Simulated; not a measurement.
# MgZn2Te3: a trial structure relaxed, part 2 of 3

Aim: relax a trial structure of MgZn2Te3 and see where it ends.

DFT PBE, scalar-relativistic, plane waves, PAW. Earlier steps stand in the parts before.

**3. Rough relaxation on the coarse mesh**

Input file input.yaml:

```yaml
crystal:
  lattice:
    - [4.13931207, 0.0, 0.0]
    - [-2.06965604, 3.58474941, 0.0]
    - [0.0, 0.0, 20.22005501]
  atoms:
    - { symbol: Mg, position: [0.0, 0.0, 0.16666667] }
    - { symbol: Mg, position: [0.0, 0.0, 0.83333333] }
    - { symbol: Zn, position: [0.0, 0.0, 0.5] }
    - { symbol: Zn, position: [0.0, 0.0, 0.0] }
    - { symbol: Zn, position: [0.0, 0.0, 0.33333333] }
    - { symbol: Zn, position: [0.0, 0.0, 0.66666667] }
    - { symbol: Te, position: [0.33333333, 0.66666667, 0.08333333] }
    - { symbol: Te, position: [0.33333333, 0.66666667, 0.41666667] }
    - { symbol: Te, position: [0.33333333, 0.66666667, 0.75] }
    - { symbol: Te, position: [0.66666667, 0.33333333, 0.25] }
    - { symbol: Te, position: [0.66666667, 0.33333333, 0.58333333] }
    - { symbol: Te, position: [0.66666667, 0.33333333, 0.91666667] }
basis:
  ecutwfc: 420
kpoints:
  mp_grid: { grid: [6, 6, 1] }
hamiltonian:
  xc: pbe
scf:
  occupations: { method: gaussian, width: 0.1 }
  lower_state_search: "off"
output:
  forces: true
  stress: true
  eigenvalues: true
relax:
  adjacent_minimum: "off"
  f_tol: 0.04
  max_steps: 70
  cell: { stress_tol: 0.4 }
```

On the command line:

```
> dft run input.yaml --threads 1 --pin off --max-ram 2560MiB --backend cpu --events-out ev --progress --plain --runs-dir out
```

What it wrote:

```text
Warning: RAYON_NUM_THREADS=1 ignored (pool sized by the plan → 1); use --threads N
Engine: dft, x86_64-unknown-linux-gnu
Pseudopotentials: kind: paw
Pseudopotential: Mg, paw, valence charge 10, recommended cutoff 420 eV (normal), Mg.paw
Pseudopotential: Zn, paw, valence charge 12, recommended cutoff 420 eV (normal), Zn.paw
Pseudopotential: Te, paw, valence charge 16, recommended cutoff 420 eV (normal), Te.paw
Functional definition: PBE
  parameter kappa = 0.804
  parameter beta = 0.06672455060314922
  exchange = pbe_x(kappa = kappa, mu = beta*pi^2/3)
  correlation = pbe_c(beta = beta)
Crystal: 12 atoms, lattice volume = 300.033 Å³
Basis set: ecut = 420 eV, 5767 PW (Γ), exchange–correlation on 60×60×288 points (8 copies of the dense FFT grid, shifted against one another)
Bands: 99, of which v1, the nominal top of the filled ones, is band 82 counted from 1 (81 counted from 0)
Symmetry: 12 space group operations
Space group: P-3m1 (ITA 164), of the structure as read, at distance tolerance 6.7e-5 Å
k-points: 7 of 36
Non-local potential: Mg, projectors of the file, l = 0: 3, l = 1: 2, l = 2: 1
Non-local potential: Zn, projectors of the file, l = 0: 2, l = 1: 2, l = 2: 3, l = 3: 1
Non-local potential: Te, projectors of the file, l = 0: 2, l = 1: 2, l = 2: 2, l = 3: 2
PAW form: soft (Blöchl's): semilocal exchange-correlation on the pseudo side does not see the compensation charge
PAW one-centre angular grid: Mg, 110 points (default); XC on 64 Gauss nodes
PAW one-centre angular grid: Zn, 590 points (default); XC on 64 Gauss nodes
PAW one-centre angular grid: Te, 590 points (default); XC on 64 Gauss nodes
Initial density: superposition of atomic densities (neutral atoms: chi_scale 0, normalization atom), corrected by the library's trained network
Initial wavefunctions: pseudopotential atomic-orbital guess
Functional: x = pbe(κ = 0.804, μ = 0.2195149727645171), c = pbe(β = 0.06672455060314922)
SCF iter   1: F=—  HF=-59007.683735 eV  |F-HF|=—  |Δ(HF+E_count)|=         —  Δρ=1.98e-3  dr2=5.42e-2  ethr=1.77e-3  ⟨swp⟩=8.1  Hψ=3075  notcnv=0  defer=15
preconditioner: auto → Resta (q_TF=auto, 2.467 Å⁻¹)  ε∞=5.4  [insulator: Δε(μ)=0.156 eV  Ē_g=9.615 eV  σ=0.100 eV  W_gap=0.62  n_scr=80 (ndim 8)  ℏωp=20.1 eV  f_vac=0.006  D(μ)=2.05/eV (n_scr^D=6)  ε∞_Penn≈5.4]
SCF iter   2: F=—  HF=-59007.674286 eV  |F-HF|=—  |Δ(HF+E_count)|=   9.45e-3  Δρ=1.23e-3  dr2=7.90e-3  ethr=3.30e-5  ⟨swp⟩=2.0  Hψ=1083  notcnv=0  defer=21
SCF iter   3: F=—  HF=-59007.673329 eV  |F-HF|=—  |Δ(HF+E_count)|=   9.57e-4  Δρ=4.93e-4  dr2=1.31e-3  ethr=4.82e-6  ⟨swp⟩=2.0  Hψ=907  notcnv=0  defer=21
SCF iter   4: F=—  HF=-59007.673053 eV  |F-HF|=—  |Δ(HF+E_count)|=   2.76e-4  Δρ=3.55e-4  dr2=2.40e-4  ethr=7.96e-7  ⟨swp⟩=2.0  Hψ=915  notcnv=0  defer=21
SCF iter   5: F=—  HF=-59007.672985 eV  |F-HF|=—  |Δ(HF+E_count)|=   6.78e-5  Δρ=7.73e-5  dr2=2.41e-5  ethr=1.46e-7  ⟨swp⟩=2.0  Hψ=999  notcnv=0  defer=21
SCF iter   6: F=—  HF=-59007.673021 eV  |F-HF|=—  |Δ(HF+E_count)|=   3.52e-5  Δρ=3.66e-5  dr2=4.56e-6  ethr=1.47e-8  ⟨swp⟩=2.0  Hψ=990  notcnv=0  defer=21
SCF iter   7: F=—  HF=-59007.673023 eV  |F-HF|=—  |Δ(HF+E_count)|=   2.30e-6  Δρ=8.01e-6  dr2=2.41e-7  ethr=2.78e-9  ⟨swp⟩=2.0  Hψ=1010  notcnv=0  defer=21
SCF iter   8: F=-59007.673023 eV  HF=-59007.673023 eV  |F-HF|=7.44e-8  |Δ(HF+E_count)|=   2.38e-7  Δρ=5.55e-6  dr2=6.41e-8  ethr=6.10e-11  ⟨swp⟩=12.9  Hψ=3937  notcnv=0
SCF 1 converged in 8 iterations: F = -59007.673023 eV  dr2 = 6.41e-8
relax step   1: F+E_penalty+E_count = -59007.67302321 eV  Δ(F+E_penalty+E_count) = +0.000e0 eV  max|allowed force component| = 4.488e-1 eV/Å  Δτ_max = 0.0000 Å  P = +0.277 GPa  Ω = 300.033 Å³  (8 SCF iters, dr2 threshold 1.00e-7 eV, accepted)
Crystal: 12 atoms, lattice volume = 302.829 Å³
Basis set: ecut = 420 eV, 5845 PW (Γ), exchange–correlation on 60×60×288 points (8 copies of the dense FFT grid, shifted against one another)
Initial density: handed on by an earlier stage of this run
Initial wavefunctions: those handed on with the density
iter 1 solved again at ethr=4.46e-5 eV; its pass at ethr=3.10e-3 eV (dr2=7.31e-2 eV) is discarded
SCF iter   1: F=—  HF=-59007.693034 eV  |F-HF|=—  |Δ(HF+E_count)|=         —  Δρ=5.89e-3  dr2=7.35e-2  ethr=4.46e-5  ⟨swp⟩=3.4  Hψ=3203  notcnv=0
preconditioner: auto → Resta (q_TF=auto, 2.463 Å⁻¹)  ε∞=5.3  [insulator: Δε(μ)=0.272 eV  Ē_g=9.632 eV  σ=0.100 eV  W_gap=0.69  n_scr=80 (ndim 8)  ℏωp=20.0 eV  f_vac=0.008  D(μ)=1.96/eV (n_scr^D=6)  ε∞_Penn≈5.3]
SCF iter   2: F=—  HF=-59007.679185 eV  |F-HF|=—  |Δ(HF+E_count)|=   1.38e-2  Δρ=3.11e-3  dr2=2.36e-2  ethr=4.46e-5  ⟨swp⟩=1.0  Hψ=693  notcnv=0
SCF iter   3: F=—  HF=-59007.675336 eV  |F-HF|=—  |Δ(HF+E_count)|=   3.85e-3  Δρ=7.84e-4  dr2=1.61e-3  ethr=1.44e-5  ⟨swp⟩=2.0  Hψ=1091  notcnv=0
SCF iter   4: F=—  HF=-59007.674827 eV  |F-HF|=—  |Δ(HF+E_count)|=   5.09e-4  Δρ=4.29e-4  dr2=5.18e-4  ethr=9.83e-7  ⟨swp⟩=2.1  Hψ=1161  notcnv=0
SCF iter   5: F=—  HF=-59007.674732 eV  |F-HF|=—  |Δ(HF+E_count)|=   9.52e-5  Δρ=1.43e-4  dr2=8.81e-5  ethr=3.16e-7  ⟨swp⟩=2.0  Hψ=1057  notcnv=0
SCF iter   6: F=—  HF=-59007.674723 eV  |F-HF|=—  |Δ(HF+E_count)|=   8.90e-6  Δρ=3.93e-5  dr2=8.75e-6  ethr=5.37e-8  ⟨swp⟩=2.0  Hψ=1124  notcnv=0
SCF iter   7: F=-59007.674724 eV  HF=-59007.674725 eV  |F-HF|=3.58e-7  |Δ(HF+E_count)|=   1.41e-6  Δρ=1.34e-5  dr2=8.18e-7  ethr=7.32e-10  ⟨swp⟩=7.3  Hψ=3744  notcnv=0
SCF 2 converged in 7 iterations: F = -59007.674724 eV  dr2 = 8.18e-7
relax step   2: F+E_penalty+E_count = -59007.67472429 eV  Δ(F+E_penalty+E_count) = -1.701e-3 eV  max|allowed force component| = 5.196e-1 eV/Å  Δτ_max = 0.1927 Å  P = -0.094 GPa  Ω = 302.829 Å³  energy of the carried Pulay correction = -7.236e-4 eV  (7 SCF iters, dr2 threshold 1.20e-6 eV, accepted)
Crystal: 12 atoms, lattice volume = 301.834 Å³
Basis set: ecut = 420 eV, 5821 PW (Γ), exchange–correlation on 60×60×288 points (8 copies of the dense FFT grid, shifted against one another)
iter 1 solved again at ethr=8.27e-6 eV; its pass at ethr=3.10e-3 eV (dr2=1.36e-2 eV) is discarded
SCF iter   1: F=—  HF=-59007.750362 eV  |F-HF|=—  |Δ(HF+E_count)|=         —  Δρ=2.41e-3  dr2=1.48e-2  ethr=8.27e-6  ⟨swp⟩=2.7  Hψ=3287  notcnv=0
preconditioner: auto → Resta (q_TF=auto, 2.465 Å⁻¹)  ε∞=5.3  [insulator: Δε(μ)=0.207 eV  Ē_g=9.622 eV  σ=0.100 eV  W_gap=0.66  n_scr=80 (ndim 8)  ℏωp=20.0 eV  f_vac=0.007  D(μ)=1.85/eV (n_scr^D=6)  ε∞_Penn≈5.3]
SCF iter   2: F=—  HF=-59007.747693 eV  |F-HF|=—  |Δ(HF+E_count)|=   2.67e-3  Δρ=1.25e-3  dr2=4.41e-3  ethr=8.27e-6  ⟨swp⟩=1.0  Hψ=693  notcnv=0
SCF iter   3: F=—  HF=-59007.747088 eV  |F-HF|=—  |Δ(HF+E_count)|=   6.04e-4  Δρ=5.08e-4  dr2=4.91e-4  ethr=2.69e-6  ⟨swp⟩=2.0  Hψ=962  notcnv=0
SCF iter   4: F=—  HF=-59007.746875 eV  |F-HF|=—  |Δ(HF+E_count)|=   2.13e-4  Δρ=1.57e-4  dr2=9.93e-5  ethr=2.99e-7  ⟨swp⟩=2.0  Hψ=1134  notcnv=0
SCF iter   5: F=—  HF=-59007.746856 eV  |F-HF|=—  |Δ(HF+E_count)|=   1.90e-5  Δρ=5.09e-5  dr2=1.26e-5  ethr=6.06e-8  ⟨swp⟩=2.0  Hψ=941  notcnv=0
SCF iter   6: F=-59007.746857 eV  HF=-59007.746857 eV  |F-HF|=6.47e-8  |Δ(HF+E_count)|=   7.17e-7  Δρ=1.57e-5  dr2=1.20e-6  ethr=7.32e-10  ⟨swp⟩=6.0  Hψ=3499  notcnv=0
SCF 3 converged in 6 iterations: F = -59007.746857 eV  dr2 = 1.20e-6
relax step   3: F+E_penalty+E_count = -59007.74685698 eV  Δ(F+E_penalty+E_count) = -7.213e-2 eV  max|allowed force component| = 1.255e-2 eV/Å  Δτ_max = 0.0756 Å  P = -0.066 GPa  Ω = 301.834 Å³  energy of the carried Pulay correction = -4.670e-4 eV  (6 SCF iters, dr2 threshold 1.20e-6 eV, accepted)
Basis set: ecut = 420 eV, 5821 PW (Γ), exchange–correlation on 60×60×270 points (8 copies of the dense FFT grid, shifted against one another)
Initial wavefunctions: pseudopotential atomic-orbital guess (no wavefunctions were taken with the density)
iter 1 solved again at ethr=2.44e-7 eV; its pass at ethr=3.10e-3 eV (dr2=4.01e-4 eV) is discarded
SCF iter   1: F=—  HF=-59007.746749 eV  |F-HF|=—  |Δ(HF+E_count)|=         —  Δρ=1.28e-4  dr2=2.28e-6  ethr=2.44e-7  ⟨swp⟩=3.4  Hψ=4928  notcnv=0
preconditioner: auto → Resta (q_TF=auto, 2.465 Å⁻¹)  ε∞=5.3  [insulator: Δε(μ)=0.211 eV  Ē_g=9.628 eV  σ=0.100 eV  W_gap=0.67  n_scr=80 (ndim 8)  ℏωp=20.0 eV  f_vac=0.007  D(μ)=1.85/eV (n_scr^D=6)  ε∞_Penn≈5.3]
SCF iter   2: F=—  HF=-59007.747146 eV  |F-HF|=—  |Δ(HF+E_count)|=   3.97e-4  Δρ=6.55e-5  dr2=9.15e-7  ethr=1.39e-9  ⟨swp⟩=2.0  Hψ=1224  notcnv=0
SCF iter   3: F=—  HF=-59007.747319 eV  |F-HF|=—  |Δ(HF+E_count)|=   1.73e-4  Δρ=1.23e-5  dr2=2.44e-7  ethr=5.58e-10  ⟨swp⟩=2.0  Hψ=964  notcnv=0
SCF iter   4: F=—  HF=-59007.747320 eV  |F-HF|=—  |Δ(HF+E_count)|=   1.07e-6  Δρ=5.16e-6  dr2=3.66e-8  ethr=1.49e-10  ⟨swp⟩=2.0  Hψ=959  notcnv=0
iter 5 did not close the SCF: its close was put off for the readings that it lacked (scf_convergence_deferred on its scf_iter line)
SCF iter   5: F=-59007.747321 eV  HF=-59007.747321 eV  |F-HF|=3.69e-8  |Δ(HF+E_count)|=   8.47e-7  Δρ=1.36e-6  dr2=5.23e-9  ethr=2.23e-11  ⟨swp⟩=2.0  Hψ=1000  notcnv=0
SCF iter   6: F=-59007.747321 eV  HF=-59007.747321 eV  |F-HF|=1.75e-10  |Δ(HF+E_count)|=   3.82e-8  Δρ=3.29e-7  dr2=2.66e-10  ethr=3.19e-12  ⟨swp⟩=5.1  Hψ=3001  notcnv=0
SCF 4 converged in 6 iterations: F = -59007.747321 eV  dr2 = 2.66e-10
relax step   4: F+E_penalty+E_count = -59007.74732137 eV  Δ(F+E_penalty+E_count) = -4.644e-4 eV  max|allowed force component| = 1.239e-2 eV/Å  Δτ_max = 0.0000 Å  P = -0.066 GPa  Ω = 301.834 Å³  stress off target by 8.22e-2 GPa  SCF on the basis re-selected at this cell (its energy is not comparable with the rows above)  (6 SCF iters)
basis re-selected at this cell: Δ(F+E_penalty+E_count) = -4.644e-4 eV, ΔP = +0.001 GPa vs the last step (what re-selecting the basis moved, of the pressure what is left beyond the Pulay correction that the steps carried, after the strain that the cell walked since its last selection, with what the two solves' SCF thresholds leave and, on support functions, any second-order correction that the steps lacked; it is no measure of the basis error at this ecutwfc). The dense FFT grid was sized anew with the basis: this SCF ran on 30×30×135 points, the steps before it on 30×30×144, so part of this shift can come from that change (see relax.cell in the input reference). This SCF's stress stands 8.22e-2 GPa from its target on what of the cell is left free (relax.cell.stress_tol is 4.00e-1 GPa) and its largest allowed force component is 1.24e-2 eV/Å (relax.f_tol is 4.00e-2 eV/Å): within both
SCF converged after 6 iterations
Free energy (F): -59007.747321 eV
Harris-Foulkes:  -59007.747321 eV  (|F-HF|=1.75e-10)
Internal energy: -59007.738083 eV  (E = F + TS)
E sigma→0 (E₀):  -59007.742702 eV
Entropy (-TS):   -0.009239 eV (-0.770 meV/atom)
Fermi energy:    8.689032 eV
--- Per-component energies (eV) ---
  E_band       = -2076.351839
  E_kinetic    = 1757.637757
  E_local      = -17376.496990  (includes V_loc(G=0)·N_el)
  E_nonlocal   = 792.875321
  E_hartree    = 8798.127520
  E_xc         = -1349.228770
  E_vxc        = -903.557252  (∫ρ·V_xc dr)
  E_paw        = -35881.233687  (= ΣΔE_a)
  E_vpaw       = -3943.064603  (= ΣTr[D̂ρ^β])
  E_aug_tail   = -0.002597  (compensation charges beyond the density's cutoff)
  E_ewald      = -15749.416637
  E_smearing   = -0.009239  (= −TS)
  E_closure    = -0.000000  (closes the sum)
  Σ components = -59007.747321   (vs F -59007.747321, Δ=0.00e0)
--- Forces (eV/Å), atoms counted from 1 ---
  atom   1  Mg     0.00000000     0.00000000    -0.00500502
  atom   2  Mg    -0.00000000    -0.00000000     0.00500502
  atom   3  Zn    -0.00000000     0.00000000     0.00000000
  atom   4  Zn    -0.00000000     0.00000000     0.00000000
  atom   5  Zn     0.00000000     0.00000000    -0.01239410
  atom   6  Zn    -0.00000000    -0.00000000     0.01239410
  atom   7  Te     0.00000000     0.00000000     0.00620996
  atom   8  Te     0.00000000     0.00000000     0.00107161
  atom   9  Te     0.00000000     0.00000000     0.01215213
  atom  10  Te    -0.00000000    -0.00000000    -0.01215213
  atom  11  Te    -0.00000000    -0.00000000    -0.00107161
  atom  12  Te    -0.00000000    -0.00000000    -0.00620996
  max |Σ_I F_I| component: 3.76e-18 eV/Å
--- Stress (GPa, compression-positive) ---
       -0.082226       0.000000       0.000000
       -0.000000      -0.082226       0.000000
        0.000000       0.000000      -0.032151
  P = ⅓ Tr σ = -0.0655 GPa (-0.655 kbar)
--- Band table (eV; the first three rows and the last of 7) ---
  k-point 0: bands = ["-67.6569", "-67.6569", "-34.4111", "-34.4111", "-34.4111", "-34.4111", "-34.4092", "-34.4092", "-27.6787", "-27.6783", "-27.6782", "-27.6782", "-27.6770", "-27.6770", "-27.6712", "-27.6712", "-27.6712", "-27.6712", "-27.5443", "-27.5443", "-27.5443", "-27.5443", "-27.5407", "-27.5407", "-27.5389", "-27.5389", "-27.5389", "-27.5389", "-27.5203", "-27.5203", "-27.5186", "-27.5186", "-27.5163", "-27.5159", "-27.5131", "-27.5131", "-27.5128", "-27.5128", "-3.4001", "-3.1508", "-3.0797", "-2.4872", "-2.3937", "-2.0062", "1.5811", "1.5811", "1.5919", "1.5928", "1.5928", "1.6349", "1.6386", "1.6386", "1.6725", "1.6966", "1.7069", "1.7069", "1.7271", "1.7271", "1.7550", "1.7550", "1.7636", "1.7636", "1.8314", "1.8314", "3.1829", "4.0544", "4.1781", "6.2486", "6.4799", "8.1124", "8.1124", "8.1789", "8.1789", "8.2343", "8.2343", "8.3866", "8.3866", "8.3876", "8.3876", "8.4811", "8.4811", "8.5305", "9.2354", "10.5467", "10.6946", "11.2700", "11.2726", "11.3763", "13.1304", "13.1304", "13.2586", "13.2586", "13.4452", "13.4452", "13.6355", "13.6355", "13.9857", "14.0207", "14.0207"]
  k-point 1: bands = ["-67.6569", "-67.6569", "-34.4113", "-34.4113", "-34.4112", "-34.4112", "-34.4092", "-34.4092", "-27.6786", "-27.6785", "-27.6783", "-27.6778", "-27.6771", "-27.6770", "-27.6712", "-27.6711", "-27.6706", "-27.6705", "-27.5445", "-27.5445", "-27.5443", "-27.5443", "-27.5405", "-27.5405", "-27.5389", "-27.5389", "-27.5383", "-27.5383", "-27.5205", "-27.5204", "-27.5190", "-27.5186", "-27.5160", "-27.5156", "-27.5130", "-27.5127", "-27.5125", "-27.5122", "-3.1727", "-2.9375", "-2.8740", "-2.3319", "-2.2555", "-1.9167", "1.5866", "1.5916", "1.6000", "1.6218", "1.6240", "1.6455", "1.6478", "1.6503", "1.6870", "1.7002", "1.7093", "1.7093", "1.7357", "1.7411", "1.7541", "1.7591", "1.7613", "1.7715", "1.8261", "1.8333", "3.4269", "4.1776", "4.3359", "5.6336", "6.0017", "6.1536", "6.8299", "6.9170", "7.1548", "7.4222", "7.5845", "7.5959", "7.6395", "7.7373", "8.1738", "8.3675", "8.4518", "8.6576", "10.6291", "10.8164", "11.0638", "11.3189", "11.9653", "12.0312", "12.4210", "12.9746", "13.1002", "13.3919", "13.5226", "13.5672", "13.7977", "13.8948", "13.9702", "14.0310", "14.1588"]
  k-point 2: bands = ["-67.6569", "-67.6569", "-34.4117", "-34.4117", "-34.4113", "-34.4113", "-34.4092", "-34.4092", "-27.6790", "-27.6786", "-27.6783", "-27.6774", "-27.6771", "-27.6770", "-27.6711", "-27.6710", "-27.6694", "-27.6693", "-27.5449", "-27.5449", "-27.5444", "-27.5444", "-27.5402", "-27.5402", "-27.5384", "-27.5384", "-27.5371", "-27.5371", "-27.5208", "-27.5206", "-27.5196", "-27.5186", "-27.5154", "-27.5152", "-27.5127", "-27.5125", "-27.5112", "-27.5110", "-2.5824", "-2.4028", "-2.3615", "-2.0018", "-1.9665", "-1.7678", "1.6002", "1.6013", "1.6170", "1.6288", "1.6498", "1.6557", "1.6622", "1.6743", "1.6916", "1.7167", "1.7279", "1.7315", "1.7550", "1.7628", "1.7826", "1.7918", "1.8161", "1.8416", "1.8450", "1.8510", "3.7434", "3.9168", "3.9765", "4.2328", "4.4867", "4.8472", "5.5147", "5.8922", "5.9462", "6.6700", "6.9254", "7.0610", "7.4288", "7.5866", "7.7380", "7.7882", "7.9713", "8.5056", "9.3323", "9.7978", "10.1969", "10.6100", "11.2183", "11.5389", "11.8324", "12.4439", "12.8271", "12.9096", "13.4314", "13.5186", "13.7891", "14.0110", "14.4604", "14.8525", "15.0472"]
  k-point 6: bands = ["-67.6569", "-67.6569", "-34.4117", "-34.4117", "-34.4117", "-34.4117", "-34.4091", "-34.4091", "-27.6793", "-27.6785", "-27.6785", "-27.6772", "-27.6767", "-27.6767", "-27.6701", "-27.6697", "-27.6696", "-27.6696", "-27.5448", "-27.5448", "-27.5448", "-27.5448", "-27.5393", "-27.5393", "-27.5376", "-27.5376", "-27.5374", "-27.5374", "-27.5212", "-27.5201", "-27.5201", "-27.5189", "-27.5145", "-27.5145", "-27.5118", "-27.5114", "-27.5113", "-27.5113", "-1.8694", "-1.8694", "-1.7833", "-1.7833", "-1.7736", "-1.7736", "1.6107", "1.6387", "1.6387", "1.6664", "1.6664", "1.6783", "1.6872", "1.6872", "1.7288", "1.7288", "1.7365", "1.7401", "1.7401", "1.7834", "1.7834", "1.8371", "1.8371", "1.8799", "1.9392", "1.9392", "2.9960", "3.3430", "3.4508", "4.3611", "4.7341", "4.8903", "4.8903", "4.9333", "4.9333", "5.4790", "5.7623", "5.7623", "6.3321", "6.3321", "7.6221", "7.6221", "7.8470", "7.8914", "7.8914", "9.4318", "9.7018", "12.1596", "12.3875", "12.3875", "12.4780", "12.4780", "12.6282", "13.6873", "14.8054", "14.8054", "14.8856", "14.9485", "15.2364", "15.3304", "15.5510"]
--- Relaxed structure (3 steps of the walk, 3 accepted, 1 SCFs on fresh bases) ---
  F+E_penalty+E_count = -59007.74732137 eV   max|allowed force component| = 1.239e-2 eV/Å   (the final SCF, on the basis selected at the relaxed cell)
  cell:  # Å, volume = 301.8343 Å³
    - [4.157305528784247, 2.89930004029052e-9, 2.0640853109475266e-33]
    - [-2.078652766902991, 3.600332197771007, -2.7577136988786748e-34]
    - [1.0082815162524494e-32, 4.265806414914209e-33, 20.16573512813856]
  atoms:
    - { symbol: Mg, position: [1.1175948755890159e-33, 8.965467949385428e-34, 0.16801399219755694] }
    - { symbol: Mg, position: [-1.2882505611095291e-33, -1.0420537654116137e-33, 0.8319860078024433] }
    - { symbol: Zn, position: [-3.272108976314133e-36, 2.350497217817691e-35, 0.5] }
    - { symbol: Zn, position: [-1.2226384098017168e-35, 5.5964219564033596e-36, 0.0] }
    - { symbol: Zn, position: [9.239429132046554e-34, 6.6821277967493815e-34, 0.33631783990855113] }
    - { symbol: Zn, position: [-7.152861635132684e-34, -9.972823903005535e-34, 0.663682160091449] }
    - { symbol: Te, position: [0.33333333333333326, 0.6666666666666666, 0.08069716609416781] }
    - { symbol: Te, position: [0.33333333333333326, 0.6666666666666666, 0.418310057541696] }
    - { symbol: Te, position: [0.33333333333333326, 0.6666666666666666, 0.7442082798911871] }
    - { symbol: Te, position: [0.6666666666666667, 0.3333333333333333, 0.255791720108813] }
    - { symbol: Te, position: [0.6666666666666667, 0.3333333333333333, 0.5816899424583042] }
    - { symbol: Te, position: [0.6666666666666667, 0.3333333333333333, 0.9193028339058322] }
```

It took 2.4 min on 1 thread of AMD EPYC, shared host; peak memory 0.71 GiB.

Step by step:

| step | energy from step 1 (eV/cell) | largest force component (eV/Å) | pressure (GPa) | volume (Å³) |
| --- | --- | --- | --- | --- |
| 1 | 0.0000 | 0.4488 | 0.28 | 300.03 |
| 2 | -0.0017 | 0.5196 | -0.09 | 302.83 |
| 3 | -0.0738 | 0.0126 | -0.07 | 301.83 |
| 4 | -0.0743 | 0.0124 | -0.07 | 301.83 |

Step 1 is the start. Step 4 repeats the geometry before it on a plane-wave basis chosen anew for that cell, so its energy need not be comparable with the rows above.

|  | before | after | change |
| --- | --- | --- | --- |
| a (Å) | 4.139 | 4.157 | +0.4 % |
| b (Å) | 4.139 | 4.157 | +0.4 % |
| c (Å) | 20.220 | 20.166 | -0.3 % |
| volume (Å³/atom) | 25.00 | 25.15 | +0.6 % |
| shortest distance (Å) | 2.924 | 2.898 | -0.9 % |
| space group (0.01 Å) | P-3m1 | P-3m1 | same |

The run keeps the 12 symmetry operations of the start, so it could not have lowered the symmetry.

(Continued in part 3 of 3.)
